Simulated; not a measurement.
# H on SnAs (111), part 2 of 3

Aim: for SnAs, cut and relax a (111) slab, then compare the adsorption sites of H.

DFT PBE, scalar-relativistic, plane waves, PAW.

### 4 H at the top (Sn) site

The COD entry's cell or inner coordinates are ideal or old and differ from later refinements, so a difference from it is no clean test against experiment.

input.yaml

```yaml
crystal:
  lattice:
    - [4.1029708551, 0.0, 0.0]
    - [-2.0514854276, 3.5532769915, 0.0]
    - [0.0, 0.0, 27.3751541872]
  atoms:
    - { symbol: As, position: [0.3333333333, 0.6666666667, 0.3105005342] }
    - { symbol: Sn, position: [0.6666666667, 0.3333333333, 0.3716885307] }
    - { symbol: As, position: [0.0, 0.0, 0.4328765271] }
    - { symbol: Sn, position: [0.3333333333, 0.6666666667, 0.4928582847] }
    - { symbol: As, position: [0.6666666667, 0.3333333333, 0.5638413064] }
    - { symbol: Sn, position: [0.0, 0.0, 0.6184123197] }
    - { symbol: H, position: [0.0, 0.0, 0.6805124266] }
basis:
  ecutwfc: 420
kpoints:
  mp_grid: { grid: [9, 9, 1] }
hamiltonian:
  xc: pbe
scf:
  occupations: { method: gaussian, width: 0.1 }
output:
  forces: true
  eigenvalues: true
relax:
  adjacent_minimum: "off"
  f_tol: 0.03
  max_steps: 70
  constraints: [{ sites: [0, 1, 2] }]
efield:
  axis: 3
  dipole_correction: true
  ramp_width: 0.04
```

Launch:

```
$ dft run input.yaml --threads 2 --pin off --max-ram 6144MiB --backend cpu --events-out ev --progress --plain --runs-dir out
```

The log of the run:

```text
Warning: RAYON_NUM_THREADS=2 ignored (pool sized by the plan → 2); use --threads N
Engine: dft, aarch64-unknown-linux-gnu
Pseudopotentials: kind: paw
Pseudopotential: As, paw, valence charge 15, recommended cutoff 420 eV (normal), As.paw
Pseudopotential: Sn, paw, valence charge 14, recommended cutoff 420 eV (normal), Sn.paw
Pseudopotential: H, paw, valence charge 1, recommended cutoff 420 eV (normal), H.paw
Functional definition: PBE
  parameter kappa = 0.804
  parameter beta = 0.06672455060314922
  exchange = pbe_x(kappa = kappa, mu = beta*pi^2/3)
  correlation = pbe_c(beta = beta)
Crystal: 7 atoms, lattice volume = 399.102 Å³
Basis set: ecut = 420 eV, 7747 PW (Γ), exchange–correlation on 60×60×384 points (8 copies of the dense FFT grid, shifted against one another)
Bands: 53, of which v1, the nominal top of the filled ones, is band 44 counted from 1 (43 counted from 0)
Symmetry: 6 space group operations
Space group: P3m1 (ITA 156), of the structure as read, at distance tolerance 7.4e-5 Å
k-points: 12 of 81 (time reversal used)
Non-local potential: As, projectors of the file, l = 0: 2, l = 1: 2, l = 2: 3, l = 3: 1
Non-local potential: Sn, projectors of the file, l = 0: 2, l = 1: 2, l = 2: 2, l = 3: 2
Non-local potential: H, projectors of the file, l = 0: 2, l = 1: 1
PAW form: soft (Blöchl's): semilocal exchange-correlation on the pseudo side does not see the compensation charge
PAW one-centre angular grid: As, 590 points (default); XC on 64 Gauss nodes
PAW one-centre angular grid: Sn, 590 points (default); XC on 64 Gauss nodes
PAW one-centre angular grid: H, 110 points (default); XC on 64 Gauss nodes
Initial density: superposition of atomic densities (neutral atoms: chi_scale 0, normalization atom), corrected by the library's trained network
Initial wavefunctions: pseudopotential atomic-orbital guess
Functional: x = pbe(κ = 0.804, μ = 0.2195149727645171), c = pbe(β = 0.06672455060314922)
SCF iter   1: F=—  HF=-32655.614842 eV  |F-HF|=—  |Δ(HF+E_count)|=         —  Δρ=3.93e-3  dr2=1.71e0  ethr=1.77e-3  p=0.108 e·Å  D=4.90e-2 V/Å  ΔV_dip=-1.34 eV  dr2_dipole=8.26e-1  V_vac-E_F(+/−)=4.01/5.35 eV  ⟨swp⟩=8.8  Hψ=2678  notcnv=0  defer=4
efield: sawtooth ramp at fractional position 0.9755 (placed from the atoms, in the widest stretch of the axis that holds none; the zero of the levels goes with the place), width 0.0400; the density the first Hamiltonian is built on has a dipole p = 0.108 e·Å; the dipole correction subtracts the counter field D = 4.90e-2 V/Å, which shifts the + side's vacuum level by -1.34 eV against the − side's; the planar-averaged density in the ramp window peaks in size at 6.4e-6 e/Å³
preconditioner: auto → LDOS  [metal: Δε(μ)=0.079 eV  Ē_g=7.810 eV  σ=0.100 eV  W_gap=0.38  n_scr=84 (ndim 8)  ℏωp=9.8 eV  f_vac=0.560  D(μ)=2.90/eV (n_scr^D=8)  β→1.0]
SCF iter   2: F=—  HF=-32655.546955 eV  |F-HF|=—  |Δ(HF+E_count)|=   6.79e-2  Δρ=1.76e-3  dr2=3.80e-2  ethr=1.77e-3  p=0.103 e·Å  D=4.69e-2 V/Å  ΔV_dip=-1.28 eV  dr2_dipole=6.08e-3  V_vac-E_F(+/−)=3.97/5.26 eV  ⟨swp⟩=2.6  Hψ=814  notcnv=0  defer=32
SCF iter   3: F=—  HF=-32655.541059 eV  |F-HF|=—  |Δ(HF+E_count)|=   5.90e-3  Δρ=7.26e-4  dr2=7.14e-3  ethr=4.32e-5  p=0.107 e·Å  D=4.84e-2 V/Å  ΔV_dip=-1.33 eV  dr2_dipole=1.77e-3  V_vac-E_F(+/−)=3.92/5.24 eV  ⟨swp⟩=2.0  Hψ=1026  notcnv=0  defer=32
SCF iter   4: F=—  HF=-32655.539910 eV  |F-HF|=—  |Δ(HF+E_count)|=   1.15e-3  Δρ=1.26e-4  dr2=3.89e-4  ethr=8.11e-6  p=0.106 e·Å  D=4.82e-2 V/Å  ΔV_dip=-1.32 eV  dr2_dipole=1.53e-4  V_vac-E_F(+/−)=3.92/5.24 eV  ⟨swp⟩=2.0  Hψ=939  notcnv=0  defer=32
SCF iter   5: F=—  HF=-32655.539900 eV  |F-HF|=—  |Δ(HF+E_count)|=   9.76e-6  Δρ=4.91e-5  dr2=3.01e-5  ethr=4.42e-7  p=0.106 e·Å  D=4.79e-2 V/Å  ΔV_dip=-1.31 eV  dr2_dipole=3.65e-7  V_vac-E_F(+/−)=3.93/5.24 eV  ⟨swp⟩=2.0  Hψ=1044  notcnv=0  defer=32
SCF iter   6: F=-32655.539895 eV  HF=-32655.539897 eV  |F-HF|=1.74e-6  |Δ(HF+E_count)|=   3.29e-6  Δρ=1.76e-5  dr2=3.03e-6  ethr=2.56e-8  p=0.105 e·Å  D=4.78e-2 V/Å  ΔV_dip=-1.31 eV  dr2_dipole=1.36e-8  V_vac-E_F(+/−)=3.93/5.24 eV  ⟨swp⟩=15.1  Hψ=2951  notcnv=0
SCF 1 converged in 6 iterations: F = -32655.539895 eV  dr2 = 3.03e-6
relax step   1: F+E_penalty+E_count = -32655.53989530 eV  Δ(F+E_penalty+E_count) = +0.000e0 eV  max|allowed force component| = 1.633e0 eV/Å  Δτ_max = 0.0000 Å  (6 SCF iters, dr2 threshold 2.25e-5 eV, accepted)
Initial density: handed on by an earlier stage of this run
Initial wavefunctions: those handed on with the density
iter 1 solved again at ethr=1.45e-4 eV; its pass at ethr=3.10e-3 eV (dr2=1.28e-1 eV) is discarded
SCF iter   1: F=—  HF=-32655.699571 eV  |F-HF|=—  |Δ(HF+E_count)|=         —  Δρ=5.43e-3  dr2=1.26e-1  ethr=1.45e-4  p=0.105 e·Å  D=4.78e-2 V/Å  ΔV_dip=-1.31 eV  dr2_dipole=5.95e-3  V_vac-E_F(+/−)=3.92/5.23 eV  ⟨swp⟩=2.0  Hψ=2301  notcnv=0  defer=32
efield: sawtooth ramp at fractional position 0.9755 (handed on by an earlier solve), width 0.0400; the density the first Hamiltonian is built on has a dipole p = 0.105 e·Å; the dipole correction subtracts the counter field D = 4.78e-2 V/Å, which shifts the + side's vacuum level by -1.31 eV against the − side's; the planar-averaged density in the ramp window peaks in size at 3.9e-7 e/Å³
preconditioner: auto → LDOS  [metal: Δε(μ)=0.023 eV  Ē_g=8.012 eV  σ=0.100 eV  W_gap=0.13  n_scr=84 (ndim 8)  ℏωp=9.8 eV  f_vac=0.567  D(μ)=4.11/eV (n_scr^D=10)  β→1.0]
SCF iter   2: F=—  HF=-32655.682758 eV  |F-HF|=—  |Δ(HF+E_count)|=   1.68e-2  Δρ=1.44e-3  dr2=1.82e-2  ethr=1.43e-4  p=0.087 e·Å  D=3.96e-2 V/Å  ΔV_dip=-1.08 eV  dr2_dipole=2.46e-3  V_vac-E_F(+/−)=4.18/5.27 eV  ⟨swp⟩=2.1  Hψ=1027  notcnv=0  defer=32
SCF iter   3: F=—  HF=-32655.680361 eV  |F-HF|=—  |Δ(HF+E_count)|=   2.40e-3  Δρ=8.38e-4  dr2=4.42e-3  ethr=2.06e-5  p=0.090 e·Å  D=4.06e-2 V/Å  ΔV_dip=-1.11 eV  dr2_dipole=1.61e-6  V_vac-E_F(+/−)=4.17/5.28 eV  ⟨swp⟩=2.1  Hψ=1206  notcnv=0  defer=35
SCF iter   4: F=—  HF=-32655.678855 eV  |F-HF|=—  |Δ(HF+E_count)|=   1.51e-3  Δρ=2.33e-4  dr2=5.47e-4  ethr=5.02e-6  p=0.089 e·Å  D=4.04e-2 V/Å  ΔV_dip=-1.11 eV  dr2_dipole=1.93e-6  V_vac-E_F(+/−)=4.17/5.28 eV  ⟨swp⟩=2.0  Hψ=1086  notcnv=0  defer=35
SCF iter   5: F=—  HF=-32655.678748 eV  |F-HF|=—  |Δ(HF+E_count)|=   1.07e-4  Δρ=6.33e-5  dr2=3.85e-5  ethr=6.22e-7  p=0.089 e·Å  D=4.02e-2 V/Å  ΔV_dip=-1.10 eV  dr2_dipole=3.28e-7  V_vac-E_F(+/−)=4.18/5.28 eV  ⟨swp⟩=2.1  Hψ=941  notcnv=0  defer=35
SCF iter   6: F=-32655.678736 eV  HF=-32655.678739 eV  |F-HF|=2.57e-6  |Δ(HF+E_count)|=   8.95e-6  Δρ=1.74e-5  dr2=2.93e-6  ethr=4.37e-8  p=0.089 e·Å  D=4.02e-2 V/Å  ΔV_dip=-1.10 eV  dr2_dipole=7.69e-8  V_vac-E_F(+/−)=4.18/5.28 eV  ⟨swp⟩=13.7  Hψ=2756  notcnv=0
SCF 2 converged in 6 iterations: F = -32655.678736 eV  dr2 = 2.93e-6
relax step   2: F+E_penalty+E_count = -32655.67873623 eV  Δ(F+E_penalty+E_count) = -1.388e-1 eV  max|allowed force component| = 9.814e-1 eV/Å  Δτ_max = 0.1949 Å  (6 SCF iters, dr2 threshold 1.00e-4 eV, accepted)
SCF iter   1: F=—  HF=-32655.730944 eV  |F-HF|=—  |Δ(HF+E_count)|=         —  Δρ=3.22e-3  dr2=2.76e-2  ethr=4.32e-4  p=0.089 e·Å  D=4.02e-2 V/Å  ΔV_dip=-1.10 eV  dr2_dipole=2.73e-4  V_vac-E_F(+/−)=4.19/5.29 eV  ⟨swp⟩=4.1  Hψ=1666  notcnv=0  defer=28
efield: sawtooth ramp at fractional position 0.9755 (handed on by an earlier solve), width 0.0400; the density the first Hamiltonian is built on has a dipole p = 0.089 e·Å; the dipole correction subtracts the counter field D = 4.02e-2 V/Å, which shifts the + side's vacuum level by -1.10 eV against the − side's; the planar-averaged density in the ramp window peaks in size at 5.3e-7 e/Å³
preconditioner: auto → LDOS  [metal: Δε(μ)=0.010 eV  Ē_g=7.955 eV  σ=0.100 eV  W_gap=0.06  n_scr=84 (ndim 8)  ℏωp=9.8 eV  f_vac=0.561  D(μ)=3.86/eV (n_scr^D=10)  β→1.0]
SCF iter   2: F=—  HF=-32655.724691 eV  |F-HF|=—  |Δ(HF+E_count)|=   6.25e-3  Δρ=7.03e-4  dr2=4.17e-3  ethr=3.13e-5  p=0.098 e·Å  D=4.43e-2 V/Å  ΔV_dip=-1.21 eV  dr2_dipole=4.03e-4  V_vac-E_F(+/−)=4.08/5.29 eV  ⟨swp⟩=2.0  Hψ=1076  notcnv=0  defer=30
SCF iter   3: F=—  HF=-32655.723975 eV  |F-HF|=—  |Δ(HF+E_count)|=   7.16e-4  Δρ=3.80e-4  dr2=8.83e-4  ethr=4.73e-6  p=0.098 e·Å  D=4.45e-2 V/Å  ΔV_dip=-1.22 eV  dr2_dipole=1.99e-6  V_vac-E_F(+/−)=4.07/5.29 eV  ⟨swp⟩=2.2  Hψ=1114  notcnv=0  defer=30
SCF iter   4: F=—  HF=-32655.723661 eV  |F-HF|=—  |Δ(HF+E_count)|=   3.14e-4  Δρ=4.93e-5  dr2=1.97e-5  ethr=1.00e-6  p=0.099 e·Å  D=4.49e-2 V/Å  ΔV_dip=-1.23 eV  dr2_dipole=1.85e-6  V_vac-E_F(+/−)=4.06/5.29 eV  ⟨swp⟩=2.0  Hψ=927  notcnv=0  defer=30
SCF iter   5: F=-32655.723660 eV  HF=-32655.723661 eV  |F-HF|=8.59e-7  |Δ(HF+E_count)|=   3.75e-7  Δρ=1.53e-5  dr2=1.46e-6  ethr=2.24e-8  p=0.099 e·Å  D=4.49e-2 V/Å  ΔV_dip=-1.23 eV  dr2_dipole=6.09e-8  V_vac-E_F(+/−)=4.06/5.29 eV  ⟨swp⟩=12.2  Hψ=2697  notcnv=0
SCF 3 converged in 5 iterations: F = -32655.723660 eV  dr2 = 1.46e-6
relax step   3: F+E_penalty+E_count = -32655.72366034 eV  Δ(F+E_penalty+E_count) = -4.492e-2 eV  max|allowed force component| = 9.369e-2 eV/Å  Δτ_max = 0.1174 Å  (5 SCF iters, dr2 threshold 6.02e-5 eV, accepted)
SCF iter   1: F=—  HF=-32655.726973 eV  |F-HF|=—  |Δ(HF+E_count)|=         —  Δρ=1.25e-3  dr2=4.68e-3  ethr=6.21e-5  p=0.099 e·Å  D=4.49e-2 V/Å  ΔV_dip=-1.23 eV  dr2_dipole=2.28e-6  V_vac-E_F(+/−)=4.06/5.29 eV  ⟨swp⟩=3.6  Hψ=1454  notcnv=0  defer=35
efield: sawtooth ramp at fractional position 0.9755 (handed on by an earlier solve), width 0.0400; the density the first Hamiltonian is built on has a dipole p = 0.099 e·Å; the dipole correction subtracts the counter field D = 4.49e-2 V/Å, which shifts the + side's vacuum level by -1.23 eV against the − side's; the planar-averaged density in the ramp window peaks in size at 9.6e-7 e/Å³
preconditioner: auto → LDOS  [metal: Δε(μ)=0.019 eV  Ē_g=7.949 eV  σ=0.100 eV  W_gap=0.10  n_scr=84 (ndim 8)  ℏωp=9.8 eV  f_vac=0.561  D(μ)=3.66/eV (n_scr^D=10)  β→1.0]
SCF iter   2: F=—  HF=-32655.726280 eV  |F-HF|=—  |Δ(HF+E_count)|=   6.93e-4  Δρ=1.97e-4  dr2=5.95e-4  ethr=5.32e-6  p=0.099 e·Å  D=4.50e-2 V/Å  ΔV_dip=-1.23 eV  dr2_dipole=1.58e-4  V_vac-E_F(+/−)=4.07/5.30 eV  ⟨swp⟩=2.0  Hψ=1022  notcnv=0  defer=35
SCF iter   3: F=—  HF=-32655.726232 eV  |F-HF|=—  |Δ(HF+E_count)|=   4.81e-5  Δρ=8.80e-5  dr2=4.87e-5  ethr=6.76e-7  p=0.100 e·Å  D=4.53e-2 V/Å  ΔV_dip=-1.24 eV  dr2_dipole=1.88e-6  V_vac-E_F(+/−)=4.06/5.30 eV  ⟨swp⟩=2.0  Hψ=929  notcnv=0  defer=35
SCF iter   4: F=—  HF=-32655.726280 eV  |F-HF|=—  |Δ(HF+E_count)|=   4.79e-5  Δρ=4.51e-5  dr2=1.88e-5  ethr=5.54e-8  p=0.100 e·Å  D=4.53e-2 V/Å  ΔV_dip=-1.24 eV  dr2_dipole=2.19e-6  V_vac-E_F(+/−)=4.05/5.30 eV  ⟨swp⟩=2.3  Hψ=1073  notcnv=0  defer=35
SCF iter   5: F=—  HF=-32655.726276 eV  |F-HF|=—  |Δ(HF+E_count)|=   4.33e-6  Δρ=1.38e-5  dr2=1.27e-6  ethr=2.13e-8  p=0.100 e·Å  D=4.53e-2 V/Å  ΔV_dip=-1.24 eV  dr2_dipole=7.80e-8  V_vac-E_F(+/−)=4.06/5.30 eV  ⟨swp⟩=2.0  Hψ=923  notcnv=0  defer=35
SCF iter   6: F=-32655.726275 eV  HF=-32655.726275 eV  |F-HF|=5.15e-8  |Δ(HF+E_count)|=   3.45e-7  Δρ=2.43e-6  dr2=7.64e-8  ethr=1.14e-10  p=0.100 e·Å  D=4.53e-2 V/Å  ΔV_dip=-1.24 eV  dr2_dipole=7.06e-10  V_vac-E_F(+/−)=4.06/5.30 eV  ⟨swp⟩=12.3  Hψ=3184  notcnv=0
SCF 4 converged in 6 iterations: F = -32655.726275 eV  dr2 = 7.64e-8
relax step   4: F+E_penalty+E_count = -32655.72627540 eV  Δ(F+E_penalty+E_count) = -2.615e-3 eV  max|allowed force component| = 8.454e-2 eV/Å  Δτ_max = 0.0384 Å  (6 SCF iters, accepted)
SCF iter   1: F=—  HF=-32655.729487 eV  |F-HF|=—  |Δ(HF+E_count)|=         —  Δρ=1.39e-3  dr2=5.11e-3  ethr=6.41e-5  p=0.100 e·Å  D=4.53e-2 V/Å  ΔV_dip=-1.24 eV  dr2_dipole=8.55e-5  V_vac-E_F(+/−)=4.06/5.30 eV  ⟨swp⟩=3.8  Hψ=1489  notcnv=0  defer=35
efield: sawtooth ramp at fractional position 0.9755 (handed on by an earlier solve), width 0.0400; the density the first Hamiltonian is built on has a dipole p = 0.100 e·Å; the dipole correction subtracts the counter field D = 4.53e-2 V/Å, which shifts the + side's vacuum level by -1.24 eV against the − side's; the planar-averaged density in the ramp window peaks in size at 1.1e-6 e/Å³
preconditioner: auto → LDOS  [metal: Δε(μ)=0.026 eV  Ē_g=7.937 eV  σ=0.100 eV  W_gap=0.15  n_scr=84 (ndim 8)  ℏωp=9.8 eV  f_vac=0.560  D(μ)=3.71/eV (n_scr^D=10)  β→1.0]
SCF iter   2: F=—  HF=-32655.728737 eV  |F-HF|=—  |Δ(HF+E_count)|=   7.51e-4  Δρ=2.16e-4  dr2=1.45e-3  ethr=5.81e-6  p=0.100 e·Å  D=4.55e-2 V/Å  ΔV_dip=-1.24 eV  dr2_dipole=5.38e-4  V_vac-E_F(+/−)=4.05/5.30 eV  ⟨swp⟩=2.1  Hψ=1022  notcnv=0  defer=35
SCF iter   3: F=—  HF=-32655.728658 eV  |F-HF|=—  |Δ(HF+E_count)|=   7.85e-5  Δρ=9.13e-5  dr2=1.13e-4  ethr=1.65e-6  p=0.101 e·Å  D=4.56e-2 V/Å  ΔV_dip=-1.25 eV  dr2_dipole=2.31e-5  V_vac-E_F(+/−)=4.05/5.29 eV  ⟨swp⟩=2.0  Hψ=880  notcnv=0  defer=35
SCF iter   4: F=—  HF=-32655.728655 eV  |F-HF|=—  |Δ(HF+E_count)|=   2.53e-6  Δρ=7.51e-5  dr2=4.92e-5  ethr=1.29e-7  p=0.101 e·Å  D=4.57e-2 V/Å  ΔV_dip=-1.25 eV  dr2_dipole=6.41e-6  V_vac-E_F(+/−)=4.04/5.29 eV  ⟨swp⟩=2.0  Hψ=1128  notcnv=0  defer=35
SCF iter   5: F=—  HF=-32655.728728 eV  |F-HF|=—  |Δ(HF+E_count)|=   7.26e-5  Δρ=6.35e-6  dr2=1.88e-7  ethr=5.59e-8  p=0.101 e·Å  D=4.56e-2 V/Å  ΔV_dip=-1.25 eV  dr2_dipole=1.81e-9  V_vac-E_F(+/−)=4.05/5.29 eV  ⟨swp⟩=2.0  Hψ=934  notcnv=0  defer=35
SCF iter   6: F=-32655.728728 eV  HF=-32655.728728 eV  |F-HF|=1.59e-8  |Δ(HF+E_count)|=   5.19e-8  Δρ=1.79e-6  dr2=3.76e-8  ethr=1.14e-10  p=0.101 e·Å  D=4.56e-2 V/Å  ΔV_dip=-1.25 eV  dr2_dipole=6.15e-9  V_vac-E_F(+/−)=4.05/5.29 eV  ⟨swp⟩=13.5  Hψ=2918  notcnv=0
SCF 5 converged in 6 iterations: F = -32655.728728 eV  dr2 = 3.76e-8
relax step   5: F+E_penalty+E_count = -32655.72872811 eV  Δ(F+E_penalty+E_count) = -2.453e-3 eV  max|allowed force component| = 2.096e-2 eV/Å  Δτ_max = 0.0460 Å  (6 SCF iters, accepted)
SCF converged after 6 iterations
Free energy (F): -32655.728728 eV
Harris-Foulkes:  -32655.728728 eV  (|F-HF|=1.59e-8)
Internal energy: -32655.710269 eV  (E = F + TS)
E sigma→0 (E₀):  -32655.719499 eV
Entropy (-TS):   -0.018459 eV (-2.637 meV/atom)
Fermi energy:    0.999576 eV
Dipole field:    D = 0.045525 V/Å  (p = 0.100408 e·Å, saw-weighted, corrected)
Work function:   Φ+ = 4.0467 eV   Φ− = 5.2929 eV
Levels:          The Fermi level and band energies are counted from a zero that moves with the ramp; work functions are not
--- Per-component energies (eV) ---
  E_band       = -1769.108691
  E_kinetic    = 876.478285
  E_local      = -91869.337758  (includes V_loc(G=0)·N_el)
  E_nonlocal   = -2107.578631
  E_hartree    = 46115.848417
  E_xc         = -1390.443351
  E_vxc        = -532.273868  (∫ρ·V_xc dr)
  E_paw        = -17915.580196  (= ΣΔE_a)
  E_vpaw       = -371.203015  (= ΣTr[D̂ρ^β])
  E_aug_tail   = -0.001092  (compensation charges beyond the density's cutoff)
  E_efield     = 0.002286  (sawtooth field / dipole correction)
  E_vefield    = 3.080714  (∫n·V_field dr)
  E_ewald      = 33634.901772
  E_smearing   = -0.018459  (= −TS)
  E_closure    = -0.000000  (closes the sum)
  Σ components = -32655.728728   (vs F -32655.728728, Δ=0.00e0)
--- Forces (eV/Å), atoms counted from 1 ---
  atom   1  As     0.00000000     0.00000000     1.04965487
  atom   2  Sn    -0.00000000    -0.00000000    -1.94616941
  atom   3  As     0.00000000     0.00000000     0.86176306
  atom   4  Sn     0.00000000    -0.00000000     0.02095902
  atom   5  As     0.00000000     0.00000000     0.01694773
  atom   6  Sn    -0.00000000    -0.00000000     0.00862903
  atom   7  H     -0.00000000    -0.00000000    -0.01175208
  max |Σ_I F_I| component: 3.22e-5 eV/Å
--- Band table (eV; the first three rows and the last of 12) ---
  k-point 0: bands = ["-34.9712", "-34.9712", "-34.9456", "-34.9456", "-34.9359", "-34.5126", "-34.5126", "-34.5110", "-34.5002", "-34.5002", "-34.1246", "-34.1246", "-34.0996", "-34.0996", "-34.0899", "-20.9959", "-20.9959", "-20.9796", "-20.9198", "-20.9198", "-20.4605", "-20.4605", "-20.4446", "-20.4402", "-20.4402", "-20.2572", "-20.2572", "-20.2545", "-20.2309", "-20.2309", "-11.7480", "-11.3003", "-9.5749", "-6.7743", "-5.5880", "-3.4569", "-1.2740", "-0.4142", "-0.4142", "-0.0081", "-0.0081", "0.5272", "1.1461", "1.3430", "1.3430", "2.7290", "2.9931", "2.9931", "3.2074", "3.9213", "3.9213", "4.2198", "4.9683"]
  k-point 1: bands = ["-34.9712", "-34.9711", "-34.9456", "-34.9456", "-34.9358", "-34.5126", "-34.5126", "-34.5109", "-34.5002", "-34.5001", "-34.1246", "-34.1245", "-34.0997", "-34.0996", "-34.0898", "-20.9978", "-20.9931", "-20.9774", "-20.9215", "-20.9201", "-20.4621", "-20.4586", "-20.4433", "-20.4411", "-20.4399", "-20.2597", "-20.2568", "-20.2530", "-20.2313", "-20.2290", "-11.6280", "-11.1818", "-9.4804", "-6.6970", "-5.5797", "-3.6629", "-1.7849", "-1.2879", "-0.6812", "-0.3913", "-0.2578", "0.4651", "1.0517", "1.2694", "1.6570", "2.3192", "2.9720", "3.2451", "3.7327", "4.1742", "4.2197", "4.4839", "4.8885"]
  k-point 2: bands = ["-34.9712", "-34.9708", "-34.9457", "-34.9456", "-34.9357", "-34.5127", "-34.5126", "-34.5108", "-34.5002", "-34.4998", "-34.1246", "-34.1243", "-34.0997", "-34.0997", "-34.0897", "-21.0027", "-20.9861", "-20.9721", "-20.9254", "-20.9208", "-20.4665", "-20.4548", "-20.4447", "-20.4383", "-20.4382", "-20.2662", "-20.2563", "-20.2496", "-20.2316", "-20.2237", "-11.2813", "-10.8413", "-9.2214", "-6.5392", "-5.6456", "-4.3697", "-2.8577", "-1.9781", "-1.1993", "-1.1127", "-0.7391", "-0.1080", "0.4028", "1.0084", "1.3715", "2.3168", "3.2086", "3.5496", "3.6965", "4.4687", "4.6832", "5.0230", "5.3612"]
  k-point 11: bands = ["-34.9706", "-34.9706", "-34.9457", "-34.9457", "-34.9353", "-34.5127", "-34.5127", "-34.5104", "-34.4996", "-34.4996", "-34.1242", "-34.1241", "-34.0998", "-34.0998", "-34.0894", "-21.0030", "-20.9790", "-20.9628", "-20.9282", "-20.9278", "-20.4700", "-20.4578", "-20.4387", "-20.4387", "-20.4314", "-20.2681", "-20.2681", "-20.2406", "-20.2226", "-20.2223", "-9.9073", "-9.5372", "-8.4644", "-7.2358", "-6.1982", "-6.0944", "-3.6029", "-3.3964", "-2.9079", "-2.5461", "-1.6804", "-1.5790", "-0.3966", "0.4135", "0.8625", "2.2521", "2.9297", "3.6492", "4.3730", "4.7845", "5.2981", "6.4180", "6.5734"]
--- Relaxed structure (5 steps of the walk, 5 accepted, 0 SCFs on fresh bases) ---
  F+E_penalty+E_count = -32655.72872811 eV   max|allowed force component| = 2.096e-2 eV/Å
  atoms:
    - { symbol: As, position: [0.3333333333333333, 0.6666666666666666, 0.3105005342] }
    - { symbol: Sn, position: [0.6666666666666667, 0.33333333333333326, 0.3716885307] }
    - { symbol: As, position: [0.0, 0.0, 0.4328765271] }
    - { symbol: Sn, position: [0.3333333333333333, 0.6666666666666666, 0.4892359765084047] }
    - { symbol: As, position: [0.6666666666666667, 0.33333333333333326, 0.5729249009465394] }
    - { symbol: Sn, position: [-2.5952489761167288e-20, -1.2976244880585624e-20, 0.6183212943111142] }
    - { symbol: H, position: [4.987816196522391e-19, 2.493908098261193e-19, 0.6822618460705698] }
```

Wall time 63 s (2 threads of an Arm CPU, shared host); peak memory 0.69 GiB.

Step by step:

| step | energy from step 1 (eV/cell) | largest force component (eV/Å) |
| --- | --- | --- |
| 1 | 0.0000 | 1.6333 |
| 2 | -0.1388 | 0.9814 |
| 3 | -0.1838 | 0.0937 |
| 4 | -0.1864 | 0.0845 |
| 5 | -0.1888 | 0.0210 |

Step 1 is the start.

Read from this run: work function 4.05 eV (top face), 5.29 eV (bottom face); dipole along +c 0.100 e·Å per cell.

(Part 2 of 3 ends here.)
